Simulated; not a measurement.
# MgCd2, space group P-3m1: a comparison of functionals at one structure

Program: an electronic-structure code, Python API.

Notebook, run cell by cell (the value of a cell's last expression is shown):

**Cell 1**
```python
import dft as az
```

**Cell 2**
```python
crystal = (
    az.Lattice.from_parameters(3.116316, 3.116316, 16.126172, alpha=90.0, beta=90.0, gamma=120.0)
    .atom("Mg", (2 / 3, 1 / 3, 0.58447))
    .atom("Mg", (1 / 3, 2 / 3, 0.41553))
    .atom("Cd", (2 / 3, 1 / 3, 0.916476))
    .atom("Cd", (1 / 3, 2 / 3, 0.748552))
    .atom("Cd", (2 / 3, 1 / 3, 0.251448))
    .atom("Cd", (1 / 3, 2 / 3, 0.083524))
)
```

**Cell 3**
```python
len(crystal.resolved().sites)
```
Output:
```text
6
```

**Cell 4**
```python
model = (
    crystal.calculation()
    .basis(21 * az.Ha)
    .kpoints(9, 9, 2)  # the mesh must be finer for metals
    .occupations("cold")
)

rows = []
for value in ["pbesol", "lda", "blyp"]:
    data = model.functional(value).run(threads=1).report
    rows.append((value, data["free_energy_ev"] / len(data["lattice"]["sites"]), data["n_iterations"], data["n_kpoints"]))

print("  functional   F/atom (eV)    iterations      k-points")
for row in rows:
    print(f"{str(row[0]):>12s}  {row[1]:12.5f}  {row[2]:12d}  {row[3]:12d}")
```
Output:
```text
  functional   F/atom (eV)    iterations      k-points
      pbesol   -6093.37330             8            24
         lda   -6045.74599             8            24
        blyp   -6155.59713             8            24
```

What to keep in mind:
- BLYP can be off by several per cent in the lattices of metals, and by several GPa in the pressure at a fixed cell.
- The structure comes from a database of computed cells and needn't be a stable or known phase.
- Total energies of different functionals can't be compared; pressures, moments and gaps at this one structure can.
- Run time: 24 s on 1 thread of Arm Neoverse V2, with other jobs on the host, peak memory 0.58 GiB.
